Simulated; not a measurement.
Crystal: Rb2NiO2.

```
CELL_PARAMETERS angstrom
-2.08300 2.08300 6.57300
2.08300 -2.08300 6.57300
2.08300 2.08300 -6.57300
ATOMIC_POSITIONS crystal
Rb 0.65490 0.65490 0.00000
Rb 0.34510 0.34510 0.00000
Ni 0.00000 0.00000 0.00000
O 0.87270 0.87270 0.00000
O 0.12730 0.12730 0.00000
```

| Item | Value |
| --- | --- |
| Program | unnamed code |
| Task | single point |
| Functional | PBE |
| Potentials or basis | built-in PAW |
| Cutoff | 420 eV (not typed: the program's choice for these potentials) |
| k mesh | 9 × 9 × 9 |
| Occupations | fermi-dirac, width 0.05 eV |
| Spin | collinear spin, ferromagnetic start |
| Starting moments | [0.0, 0.0, 1.0, 0.0, 0.0] μB |

On this cell: pressure 2.1 GPa; largest force 0.822 eV/Å; net moment 2.00 μB per cell; site moments Rb +0.00; Ni +1.18; O +0.30 μB; band gap on the k mesh 1.07 eV, indirect (least direct gap 1.29 eV).

The same run follows on a disturbed copy (atoms moved at random, drawn with an rms of 0.05 Å):

```
CELL_PARAMETERS angstrom
-2.08300 2.08300 6.57300
2.08300 -2.08300 6.57300
2.08300 2.08300 -6.57300
ATOMIC_POSITIONS crystal
Rb 0.66468 0.65841 0.00416
Rb 0.34588 0.33819 0.99924
Ni 0.01029 0.00416 0.00317
O 0.86276 0.87504 0.98964
O 0.12670 0.13175 0.00147
```

What does the disturbed cell give?

The energy moves by +26.3 meV/atom; pressure 2.5 GPa; largest force 3.487 eV/Å; net moment 2.00 μB per cell; site moments Rb +0.00; Ni +1.16; O +0.30, +0.29 μB; band gap on the k mesh 1.03 eV, indirect (least direct gap 1.26 eV).

Forces on the atoms (eV/Å):
```
Rb   0.006 -0.021 -0.275
Rb   0.023 -0.035  0.407
Ni   0.009 -0.113 -3.485
O   -0.038  0.134  0.537
O    0.000  0.036  2.816
```

Stress tensor (GPa, compression positive):
```
 0.88 -0.02  0.08
-0.02  0.87 -0.16
 0.08 -0.16  5.81
```

Caveats: odd divisions of the mesh miss points on the zone boundary, where band edges often lie, so the gap on the mesh can be too wide; a cell with one magnetic atom can't hold antiferromagnetic order, which such compounds often take.

A k mesh can miss the band edges.

Cost: of two timed runs behind this (PBE single point; inputs of 5 atoms), the shorter took 25 s of wall time and the longer 5.5 min, on 2 threads of Arm Neoverse V1. Launch command: `dft run input.yaml --threads 2 --pin off --max-ram 5120MiB --backend cpu --events-out ev --progress --plain --runs-dir out`. The hosts were shared, so the times are rough. The program was a development build.
